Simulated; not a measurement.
The system is Cu3O2.

```
CELL_PARAMETERS angstrom
-2.02298 2.02298 3.67362
2.02298 -2.02298 3.67362
2.02298 2.02298 -3.67362
ATOMIC_POSITIONS crystal
Cu 0.00000 0.00000 0.00000
Cu 0.75000 0.25000 0.50000
Cu 0.25000 0.75000 0.50000
O 0.50000 0.00000 0.50000
O 0.00000 0.50000 0.50000
```

The cell comes from a database or a generator and needn't be the stable form of this composition.

Base run:

```yaml
Program: an electronic-structure code
Functional: revPBE
Potentials_or_basis: built-in PAW
Cutoff: "420 eV (not typed: the program's choice for these potentials)"
k_mesh: 9 × 9 × 9
Occupations: fermi-dirac, width 0.05 eV
Spin: no spin polarisation
```

Its results: band gap on the k mesh none (metal or under the smearing width); pressure 4.1 GPa.

Question: After a change of settings the same cell gave: band gap on the k mesh none (metal or under the smearing width); pressure -11.8 GPa. Which change was it?
A. functional from revPBE to PBEsol
B. functional from revPBE to BLYP
C. functional from revPBE to r2SCAN; cutoff from 420 eV (not typed: the program's choice for these potentials) to 500 eV (not typed: the program's choice for these potentials)
D. functional from revPBE to LDA

Answer: D.

LDA binds more tightly than revPBE, so the same cell stands under less pressure.

Caveats: an odd number of electrons without spin polarisation forces a metal; a magnetic or distorted state may lie lower; the run has no spin polarisation; semilocal functionals often make such compounds metallic where correlation or magnetic order opens a gap, which also shifts bond lengths; the PAW data sets come from PBE, with cores solved anew for the run's functional, which leaves a small shift of forces and pressure; the density of states is complete only up to the lowest level of the last band computed.

Runs at the PBE level aren't shown here.

Cost: 6 timed runs behind this (inputs of 5 atoms) needed 22 to 50 s of wall time each (median 24 s), on 2 threads of Arm Neoverse V1. Launch command: `dft run input.yaml --threads 2 --pin off --max-ram 5632MiB --backend cpu --events-out ev --progress --plain --runs-dir out`. The hosts were shared, so the times are rough. The program was a development build.
